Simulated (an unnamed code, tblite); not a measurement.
**Mn(tmeda)(tfac)2 (C₁₆H₂₄F₆MnN₂O₄): which spin state is lowest**

Aim: set other spin states of Mn(tmeda)(tfac)2 (C₁₆H₂₄F₆MnN₂O₄) against its sextet, on many levels of theory.

Computed with the unnamed code, Gaussian basis. Level: as each input shows.

Plan: doublet, relaxed (GFN1-xTB, GFN2-xTB, PBE0-D4/def2-TZVP, PBE-D4/def2-TZVP, r2SCAN-D4/def2-TZVP, HF/def2-TZVP, CAM-B3LYP-D4/def2-TZVP, HF/STO-3G, MP2/def2-SVP); quartet, relaxed (GFN1-xTB, GFN2-xTB, PBE0-D4/def2-TZVP, PBE-D4/def2-TZVP, r2SCAN-D4/def2-TZVP, HF/def2-TZVP, CAM-B3LYP-D4/def2-TZVP, HF/STO-3G, MP2/def2-SVP); the sextet's energies come from earlier runs.

### Step 1. The relaxed structure

The geometry is that of the sextet, from an earlier relaxation (PBE-D4/def2-SVP).

53 atoms, charge 0, spin multiplicity 6.

Atoms are counted from 1 here; the program's logs count them from 0.

Bond lengths: Mn1–N2 2.322 Å, Mn1–N7 2.314 Å, Mn1–O26 2.113 Å, Mn1–O35 2.106 Å, Mn1–O40 2.116 Å, Mn1–O49 2.107 Å, N2–C3 1.471 Å, N2–C4 1.470 Å, N2–C5 1.475 Å, C3–H10 1.117 Å, C3–H11 1.106 Å, C3–H12 1.105 Å, C4–H13 1.117 Å, C4–H14 1.106 Å, C4–H15 1.107 Å, C5–C6 1.530 Å, C5–H16 1.109 Å, C5–H17 1.118 Å and more. Angles: N2–Mn1–N7 80.2°, N2–Mn1–O26 94.8°, N2–Mn1–O35 91.9°, N2–Mn1–O40 89.8°, N2–Mn1–O49 168.8°, N7–Mn1–O26 169.8°, N7–Mn1–O35 87.1°, N7–Mn1–O40 96.4°, N7–Mn1–O49 91.1°, O26–Mn1–O35 84.2°, O26–Mn1–O40 92.5°, O26–Mn1–O49 94.9°, O35–Mn1–O40 176.3°, O35–Mn1–O49 94.8°, O40–Mn1–O49 84.1°, Mn1–N2–C3 108.1°, Mn1–N2–C4 109.4°, Mn1–N2–C5 105.0° and more.

Formally the metal is d5. No spin-orbit coupling is included.

### Step 2. Relaxing the doublet

Contents of in.yaml:

```yaml
crystal:
  periodic: [false, false, false]
  atoms:
    - {symbol: Mn, position_ang: [0.163017, -0.043711, 0.161084]}
    - {symbol: N, position_ang: [0.345089, -0.220669, 2.469454]}
    - {symbol: C, position_ang: [-0.235877, 0.991449, 3.066974]}
    - {symbol: C, position_ang: [-0.384046, -1.412511, 2.926796]}
    - {symbol: C, position_ang: [1.792838, -0.330496, 2.732068]}
    - {symbol: C, position_ang: [2.620113, 0.588782, 1.831525]}
    - {symbol: N, position_ang: [2.441347, 0.281139, 0.401507]}
    - {symbol: C, position_ang: [3.122117, -0.957451, 0.000814]}
    - {symbol: C, position_ang: [2.872641, 1.399167, -0.453022]}
    - {symbol: H, position_ang: [-0.166519, 0.964893, 4.181345]}
    - {symbol: H, position_ang: [-1.299045, 1.066156, 2.770239]}
    - {symbol: H, position_ang: [0.268972, 1.896824, 2.684191]}
    - {symbol: H, position_ang: [-0.307164, -1.546242, 4.032956]}
    - {symbol: H, position_ang: [0.009665, -2.305809, 2.407430]}
    - {symbol: H, position_ang: [-1.451597, -1.305783, 2.652473]}
    - {symbol: H, position_ang: [2.085357, -1.386282, 2.561529]}
    - {symbol: H, position_ang: [2.026641, -0.107390, 3.802066]}
    - {symbol: H, position_ang: [3.696240, 0.523379, 2.128959]}
    - {symbol: H, position_ang: [2.311859, 1.642852, 1.983701]}
    - {symbol: H, position_ang: [4.229204, -0.873933, 0.125283]}
    - {symbol: H, position_ang: [2.891392, -1.165881, -1.060763]}
    - {symbol: H, position_ang: [2.751209, -1.817995, 0.587547]}
    - {symbol: H, position_ang: [3.965160, 1.601801, -0.342601]}
    - {symbol: H, position_ang: [2.656509, 1.146205, -1.508651]}
    - {symbol: H, position_ang: [2.291753, 2.304869, -0.200033]}
    - {symbol: O, position_ang: [-1.949836, -0.030565, 0.152149]}
    - {symbol: C, position_ang: [-2.638206, 0.821565, -0.500119]}
    - {symbol: C, position_ang: [-3.954857, 0.353182, -1.076734]}
    - {symbol: C, position_ang: [-2.214097, 2.160656, -0.756769]}
    - {symbol: C, position_ang: [-0.971670, 2.663813, -0.353263]}
    - {symbol: C, position_ang: [-0.629981, 4.135317, -0.647200]}
    - {symbol: F, position_ang: [-0.496521, 4.820442, 0.515496]}
    - {symbol: F, position_ang: [-1.563117, 4.770402, -1.390839]}
    - {symbol: F, position_ang: [0.550926, 4.223932, -1.305027]}
    - {symbol: O, position_ang: [-0.038659, 2.050268, 0.268116]}
    - {symbol: H, position_ang: [-4.375475, -0.456656, -0.451270]}
    - {symbol: H, position_ang: [-3.758251, -0.063416, -2.087916]}
    - {symbol: H, position_ang: [-4.687816, 1.174827, -1.188995]}
    - {symbol: H, position_ang: [-2.884000, 2.825016, -1.316008]}
    - {symbol: O, position_ang: [0.241595, -2.152523, 0.001020]}
    - {symbol: C, position_ang: [-0.354056, -2.800191, -0.925597]}
    - {symbol: C, position_ang: [-0.818515, -4.198747, -0.581832]}
    - {symbol: C, position_ang: [-0.624718, -2.277608, -2.220385]}
    - {symbol: C, position_ang: [-0.280924, -0.971575, -2.611771]}
    - {symbol: C, position_ang: [-0.778468, -0.465396, -3.979526]}
    - {symbol: F, position_ang: [-1.835950, 0.373172, -3.796205]}
    - {symbol: F, position_ang: [-1.193204, -1.459749, -4.799582]}
    - {symbol: F, position_ang: [0.179676, 0.227562, -4.622072]}
    - {symbol: O, position_ang: [0.350650, -0.096043, -1.936486]}
    - {symbol: H, position_ang: [-1.631557, -4.130769, 0.172210]}
    - {symbol: H, position_ang: [0.011662, -4.759608, -0.106558]}
    - {symbol: H, position_ang: [-1.192510, -4.761129, -1.457489]}
    - {symbol: H, position_ang: [-1.158985, -2.909542, -2.940221]}
basis:
  gaussian: {orbitals: def2-SVP, fitting: {mean_field: def2-universal-jkfit}}
magnetization: {spin_polarized: true, initial_magnetization: 1}
hamiltonian: {xc: pbe, dispersion: d4}
scf: {lower_state_search: "off"}
output: {orbitals: {seedname: orbitals}}
relax: {f_tol: 0.03, max_steps: 70}
```

The run is started by

```
$ dft run in.yaml --threads 4 --pin off --events-out ev --progress --plain --max-ram 46080MiB --backend cuda --devices 0, --max-vram 37GiB
```

What it wrote:

```text
Functional definition: PBE
  name "PBE"
  cite "Perdew, Burke & Ernzerhof, Phys. Rev. Lett. 77, 3865 (1996) doi:10.1103/PhysRevLett.77.3865"
  parent pbe
  parameter kappa = 0.804
  parameter beta = 0.06672455060314922
  exchange = pbe_x(kappa = kappa, mu = beta*pi^2/3)
  correlation = pbe_c(beta = beta)
these checks for a lower state are left out or cut short: stability, starts, cluster_reference, orbital_swaps, neighbouring_geometries, increment
2820 factors; integrals over basis functions are off by at most 2.4e-1 eV
mean field evaluation 1: about -75643.0078 eV, gradient 9.5e1 eV
mean field evaluation 2: about -75347.5178 eV, gradient 2.3e2 eV
mean field evaluation 4: about -75428.6503 eV, gradient 2.4e2 eV
mean field evaluation 8: about -75683.4978 eV, gradient 3.6e-1 eV
mean field evaluation 16: about -75683.6193 eV, gradient 6.6e-3 eV
mean field -75683.61929978 eV, -2781.3217090673 hartree, gradient 2.6e-6 eV, S^2 1.680471; 0 other end points of the search recorded, 0 dependent functions left out
the calculation of the forces begins
reference -75683.61936970 eV, -2781.3217116366 hartree; 123, 122 occupied and 420, 421 virtual orbitals, 2820 factors
relax step   1: F+E_penalty+E_count = -75685.69328038 eV  Δ(F+E_penalty+E_count) = +0.000e0 eV  max|allowed force component| = 1.037e0 eV/Å  Δτ_max = 0.0000 Å  (103 SCF iters, accepted)
these checks for a lower state are left out or cut short: stability, starts, cluster_reference, orbital_swaps, neighbouring_geometries, increment
2820 factors; integrals over basis functions are off by at most 2.4e-1 eV
mean field evaluation 32: about -75684.2069 eV, gradient 3.0e-4 eV
mean field -75684.20687609 eV, -2781.3433020984 hartree, gradient 3.3e-6 eV, S^2 0.875967; 0 other end points of the search recorded, 0 dependent functions left out
the calculation of the forces begins
reference -75684.20694590 eV, -2781.3433046638 hartree; 123, 122 occupied and 420, 421 virtual orbitals, 2820 factors
relax step   2: F+E_penalty+E_count = -75686.33997681 eV  Δ(F+E_penalty+E_count) = -6.467e-1 eV  max|allowed force component| = 1.150e0 eV/Å  Δτ_max = 0.1948 Å  (77 SCF iters, accepted)
these checks for a lower state are left out or cut short: stability, starts, cluster_reference, orbital_swaps, neighbouring_geometries, increment
2820 factors; integrals over basis functions are off by at most 2.4e-1 eV
mean field -75684.56436574 eV, -2781.3564396007 hartree, gradient 2.0e-6 eV, S^2 0.901875; 0 other end points of the search recorded, 0 dependent functions left out
the calculation of the forces begins
reference -75684.56443454 eV, -2781.3564421290 hartree; 123, 122 occupied and 420, 421 virtual orbitals, 2820 factors
relax step   3: F+E_penalty+E_count = -75686.76735198 eV  Δ(F+E_penalty+E_count) = -4.274e-1 eV  max|allowed force component| = 5.909e-1 eV/Å  Δτ_max = 0.1946 Å  (40 SCF iters, accepted)
[... from here on, the SCF cycles and remarks between the steps are left out ...]
relax step   4: F+E_penalty+E_count = -75686.96799288 eV  Δ(F+E_penalty+E_count) = -2.006e-1 eV  max|allowed force component| = 4.515e-1 eV/Å  Δτ_max = 0.1856 Å  (35 SCF iters, accepted)
relax step   5: F+E_penalty+E_count = -75687.03395205 eV  Δ(F+E_penalty+E_count) = -6.596e-2 eV  max|allowed force component| = 1.954e-1 eV/Å  Δτ_max = 0.1288 Å  (30 SCF iters, accepted)
relax step   6: F+E_penalty+E_count = -75687.07308470 eV  Δ(F+E_penalty+E_count) = -3.913e-2 eV  max|allowed force component| = 1.684e-1 eV/Å  Δτ_max = 0.1951 Å  (34 SCF iters, accepted)
relax step   7: F+E_penalty+E_count = -75687.08945210 eV  Δ(F+E_penalty+E_count) = -1.637e-2 eV  max|allowed force component| = 2.447e-1 eV/Å  Δτ_max = 0.1579 Å  (30 SCF iters, accepted)
relax step   8: F+E_penalty+E_count = -75687.09982346 eV  Δ(F+E_penalty+E_count) = -1.037e-2 eV  max|allowed force component| = 2.056e-1 eV/Å  Δτ_max = 0.1472 Å  (31 SCF iters, accepted)
relax step   9: F+E_penalty+E_count = -75687.10596616 eV  Δ(F+E_penalty+E_count) = -6.143e-3 eV  max|allowed force component| = 1.645e-1 eV/Å  Δτ_max = 0.1056 Å  (28 SCF iters, accepted)
relax step  10: F+E_penalty+E_count = -75687.11014654 eV  Δ(F+E_penalty+E_count) = -4.180e-3 eV  max|allowed force component| = 8.414e-2 eV/Å  Δτ_max = 0.1056 Å  (29 SCF iters, accepted)
relax step  11: F+E_penalty+E_count = -75687.11444787 eV  Δ(F+E_penalty+E_count) = -4.301e-3 eV  max|allowed force component| = 1.372e-1 eV/Å  Δτ_max = 0.1720 Å  (30 SCF iters, accepted)
relax step  12: F+E_penalty+E_count = -75687.11637397 eV  Δ(F+E_penalty+E_count) = -1.926e-3 eV  max|allowed force component| = 2.729e-1 eV/Å  Δτ_max = 0.1980 Å  (30 SCF iters, accepted)
relax step  13: F+E_penalty+E_count = -75687.12050896 eV  Δ(F+E_penalty+E_count) = -4.135e-3 eV  max|allowed force component| = 1.596e-1 eV/Å  Δτ_max = 0.0408 Å  (29 SCF iters, accepted)
relax step  14: F+E_penalty+E_count = -75687.12426904 eV  Δ(F+E_penalty+E_count) = -3.760e-3 eV  max|allowed force component| = 1.003e-1 eV/Å  Δτ_max = 0.0666 Å  (30 SCF iters, accepted)
relax step  15: F+E_penalty+E_count = -75687.12679238 eV  Δ(F+E_penalty+E_count) = -2.523e-3 eV  max|allowed force component| = 5.687e-2 eV/Å  Δτ_max = 0.1325 Å  (30 SCF iters, accepted)
relax step  16: F+E_penalty+E_count = -75687.12785507 eV  Δ(F+E_penalty+E_count) = -1.063e-3 eV  max|allowed force component| = 7.349e-2 eV/Å  Δτ_max = 0.0704 Å  (29 SCF iters, accepted)
relax step  17: F+E_penalty+E_count = -75687.12879214 eV  Δ(F+E_penalty+E_count) = -9.371e-4 eV  max|allowed force component| = 5.798e-2 eV/Å  Δτ_max = 0.0407 Å  (29 SCF iters, accepted)
relax step  18: F+E_penalty+E_count = -75687.12981469 eV  Δ(F+E_penalty+E_count) = -1.023e-3 eV  max|allowed force component| = 4.595e-2 eV/Å  Δτ_max = 0.0474 Å  (27 SCF iters, accepted)
relax step  19: F+E_penalty+E_count = -75687.13028711 eV  Δ(F+E_penalty+E_count) = -4.724e-4 eV  max|allowed force component| = 3.957e-2 eV/Å  Δτ_max = 0.0458 Å  (28 SCF iters, accepted)
relax step  20: F+E_penalty+E_count = -75687.13046124 eV  Δ(F+E_penalty+E_count) = -1.741e-4 eV  max|allowed force component| = 3.239e-2 eV/Å  Δτ_max = 0.0187 Å  (27 SCF iters, accepted)
these checks for a lower state are left out or cut short: stability, starts, cluster_reference, orbital_swaps, neighbouring_geometries, increment
2820 factors; integrals over basis functions are off by at most 2.4e-1 eV
mean field -75684.92207369 eV, -2781.3695851253 hartree, gradient 2.3e-6 eV, S^2 0.929094; 0 other end points of the search recorded, 0 dependent functions left out
the calculation of the forces begins
reference -75684.92214275 eV, -2781.3695876634 hartree; 123, 122 occupied and 420, 421 virtual orbitals, 2820 factors
relax step  21: F+E_penalty+E_count = -75687.13054542 eV  Δ(F+E_penalty+E_count) = -8.417e-5 eV  max|allowed force component| = 1.728e-2 eV/Å  Δτ_max = 0.0038 Å  (21 SCF iters, accepted)
Total energy: -75687.13061448 eV, -2781.4507475024 hartree
Atom 0 at     0.003548    -0.014937     0.043307 Å, force    -0.004234     0.002846    -0.001086 eV/Å
Atom 1 at     0.081622    -0.039551     2.189094 Å, force     0.000084    -0.000700    -0.001160 eV/Å
Atom 2 at    -0.360697     1.248365     2.762953 Å, force    -0.000122     0.001807    -0.001469 eV/Å
Atom 3 at    -0.750074    -1.120567     2.755300 Å, force    -0.001706    -0.001613     0.001678 eV/Å
Atom 4 at     1.518084    -0.283518     2.467861 Å, force     0.001241    -0.000430     0.000195 eV/Å
Atom 5 at     2.403504     0.493840     1.504105 Å, force     0.000779     0.000199     0.001589 eV/Å
Atom 6 at     2.143157     0.091157     0.101069 Å, force    -0.003076    -0.000115    -0.000903 eV/Å
Atom 7 at     2.767265    -1.208653    -0.213099 Å, force     0.001183    -0.000752    -0.000065 eV/Å
Atom 8 at     2.667626     1.107499    -0.839224 Å, force     0.002125     0.001076    -0.000559 eV/Å
Atom 9 at    -0.302229     1.218328     3.875072 Å, force     0.000249    -0.000216    -0.000381 eV/Å
Atom 10 at    -1.407804     1.440204     2.462924 Å, force    -0.000073     0.000101    -0.000072 eV/Å
Atom 11 at     0.251033     2.082777     2.380784 Å, force     0.000156     0.000393    -0.000811 eV/Å
Atom 12 at    -0.647306    -1.161123     3.863912 Å, force     0.000044     0.000017     0.000002 eV/Å
Atom 13 at    -0.450779    -2.081438     2.302934 Å, force    -0.000119     0.000324    -0.000027 eV/Å
Atom 14 at    -1.805513    -0.931244     2.486851 Å, force     0.000045     0.000086    -0.000261 eV/Å
Atom 15 at     1.697893    -1.371183     2.360648 Å, force     0.000054     0.000019    -0.000141 eV/Å
Atom 16 at     1.769850    -0.015511     3.521340 Å, force     0.000024    -0.000124    -0.000108 eV/Å
Atom 17 at     3.478251     0.348207     1.767683 Å, force    -0.000027    -0.000078     0.000045 eV/Å
Atom 18 at     2.191391     1.578176     1.579182 Å, force     0.000036     0.000068    -0.000088 eV/Å
Atom 19 at     3.877256    -1.134223    -0.150471 Å, force    -0.000113     0.000092    -0.000106 eV/Å
Atom 20 at     2.485738    -1.509486    -1.239565 Å, force    -0.000042     0.000077    -0.000002 eV/Å
Atom 21 at     2.408824    -1.991240     0.477674 Å, force     0.000025     0.000157    -0.000041 eV/Å
Atom 22 at     3.770951     1.209871    -0.726948 Å, force     0.000069    -0.000043    -0.000005 eV/Å
Atom 23 at     2.425821     0.796596    -1.871685 Å, force    -0.000056    -0.000013     0.000395 eV/Å
Atom 24 at     2.170064     2.073797    -0.648968 Å, force    -0.000118    -0.000139     0.000117 eV/Å
Atom 25 at    -1.891658    -0.116344     0.046837 Å, force     0.007447    -0.002887    -0.002372 eV/Å
Atom 26 at    -2.698124     0.864064    -0.212385 Å, force    -0.003331     0.004601     0.003054 eV/Å
Atom 27 at    -4.149037     0.476882    -0.355983 Å, force    -0.006489    -0.004647    -0.003976 eV/Å
Atom 28 at    -2.295421     2.214422    -0.332934 Å, force    -0.002234    -0.002321    -0.001282 eV/Å
Atom 29 at    -0.966545     2.632453    -0.177595 Å, force    -0.001915     0.000746     0.003111 eV/Å
Atom 30 at    -0.612717     4.109636    -0.141586 Å, force    -0.000098     0.000205    -0.003550 eV/Å
Atom 31 at    -0.237869     4.481073     1.119759 Å, force     0.000529    -0.000354     0.001276 eV/Å
Atom 32 at    -1.638413     4.908430    -0.505529 Å, force    -0.000377    -0.000497    -0.000107 eV/Å
Atom 33 at     0.438147     4.387605    -0.950597 Å, force    -0.000542    -0.000247     0.000729 eV/Å
Atom 34 at     0.058127     1.873440     0.035267 Å, force     0.003523     0.000386     0.002350 eV/Å
Atom 35 at    -4.481100    -0.103584     0.530122 Å, force     0.002663     0.005563    -0.006521 eV/Å
Atom 36 at    -4.271181    -0.191159    -1.235318 Å, force     0.001709     0.005133     0.009029 eV/Å
Atom 37 at    -4.809049     1.355106    -0.482846 Å, force     0.003631    -0.005739     0.000813 eV/Å
Atom 38 at    -3.059867     2.978352    -0.520385 Å, force     0.000314    -0.000361    -0.000350 eV/Å
Atom 39 at     0.000455    -1.916594     0.115343 Å, force     0.003863    -0.004039     0.001164 eV/Å
Atom 40 at    -0.181947    -2.721583    -0.884286 Å, force    -0.007837     0.001942     0.001322 eV/Å
Atom 41 at    -0.293975    -4.183159    -0.528235 Å, force     0.001966    -0.001605    -0.000088 eV/Å
Atom 42 at    -0.235749    -2.296958    -2.229823 Å, force     0.004024    -0.000680    -0.001488 eV/Å
Atom 43 at    -0.085980    -0.955459    -2.614797 Å, force    -0.006520     0.001555     0.000501 eV/Å
Atom 44 at     0.032771    -0.586558    -4.087427 Å, force     0.004170     0.006813    -0.016693 eV/Å
Atom 45 at    -0.839682     0.385283    -4.431493 Å, force     0.012261    -0.014870     0.004297 eV/Å
Atom 46 at    -0.180232    -1.641313    -4.909749 Å, force     0.002070     0.012628     0.007331 eV/Å
Atom 47 at     1.283513    -0.112748    -4.355888 Å, force    -0.017284    -0.006296     0.003576 eV/Å
Atom 48 at     0.048933     0.068543    -1.839360 Å, force     0.002171    -0.000636     0.001707 eV/Å
Atom 49 at    -1.142369    -4.339375     0.171276 Å, force     0.000533     0.000775    -0.000821 eV/Å
Atom 50 at     0.621684    -4.524368     0.000784 Å, force    -0.001802     0.000465    -0.000527 eV/Å
Atom 51 at    -0.445770    -4.821446    -1.418298 Å, force     0.000222     0.000635     0.000947 eV/Å
Atom 52 at    -0.354410    -3.050785    -3.017610 Å, force     0.000905     0.000695    -0.000167 eV/Å
Dipole moment:     0.442994    -0.701808     1.207448 e Å
Checks for a lower state left out: stability, starts, cluster_reference, orbital_swaps, neighbouring_geometries, increment
```

Run time: 1.7 min. Hardware: 1 × H100 (card shared with other runs) with 4 threads of AMD EPYC 7R13, shared host.

Step by step:

| step | energy from step 1 (eV) | largest force component (eV/Å) |
| --- | --- | --- |
| 1 | 0.0000 | 1.0374 |
| 2 | -0.6467 | 1.1502 |
| 3 | -1.0741 | 0.5909 |
| 4 | -1.2747 | 0.4515 |
| 5 | -1.3407 | 0.1954 |
| 6 | -1.3798 | 0.1684 |
| 7 | -1.3962 | 0.2447 |
| 8 | -1.4065 | 0.2056 |
| 9 | -1.4127 | 0.1645 |
| 10 | -1.4169 | 0.0841 |
| 11 | -1.4212 | 0.1372 |
| 12 | -1.4231 | 0.2729 |
| 13 | -1.4272 | 0.1596 |
| 14 | -1.4310 | 0.1003 |
| 15 | -1.4335 | 0.0569 |
| 16 | -1.4346 | 0.0735 |
| 17 | -1.4355 | 0.0580 |
| 18 | -1.4365 | 0.0459 |
| 19 | -1.4370 | 0.0396 |
| 20 | -1.4372 | 0.0324 |
| 21 | -1.4373 | 0.0173 |

Distances of close pairs at the start and the end, largest changes first:

| bond | before (Å) | after (Å) | change (Å) |
| --- | --- | --- | --- |
| Mn1–O49 | 2.107 | 1.885 | -0.222 |
| Mn1–O35 | 2.106 | 1.889 | -0.217 |
| Mn1–O26 | 2.113 | 1.898 | -0.215 |
| Mn1–O40 | 2.116 | 1.903 | -0.213 |
| Mn1–N2 | 2.322 | 2.147 | -0.175 |
| Mn1–N7 | 2.314 | 2.143 | -0.171 |
| O26–C27 | 1.275 | 1.296 | +0.021 |
| C30–C31 | 1.539 | 1.519 | -0.020 |

### Step 3. Doublet, GFN1-xTB

Tight binding, by tblite at 300 K electronic temperature and without a spin-polarisation term:

```python
tblite.interface.Calculator('GFN1-xTB', numbers, positions, charge=0, uhf=1).singlepoint()
```

Energy -2864.3688 eV; 0.19 s.

### Step 4. Doublet, GFN2-xTB

Tight binding, by tblite at 300 K electronic temperature and without a spin-polarisation term:

```python
tblite.interface.Calculator('GFN2-xTB', numbers, positions, charge=0, uhf=1).singlepoint()
```

Energy -2720.9620 eV; 0.15 s.

(Part 1 of 4 ends here.)
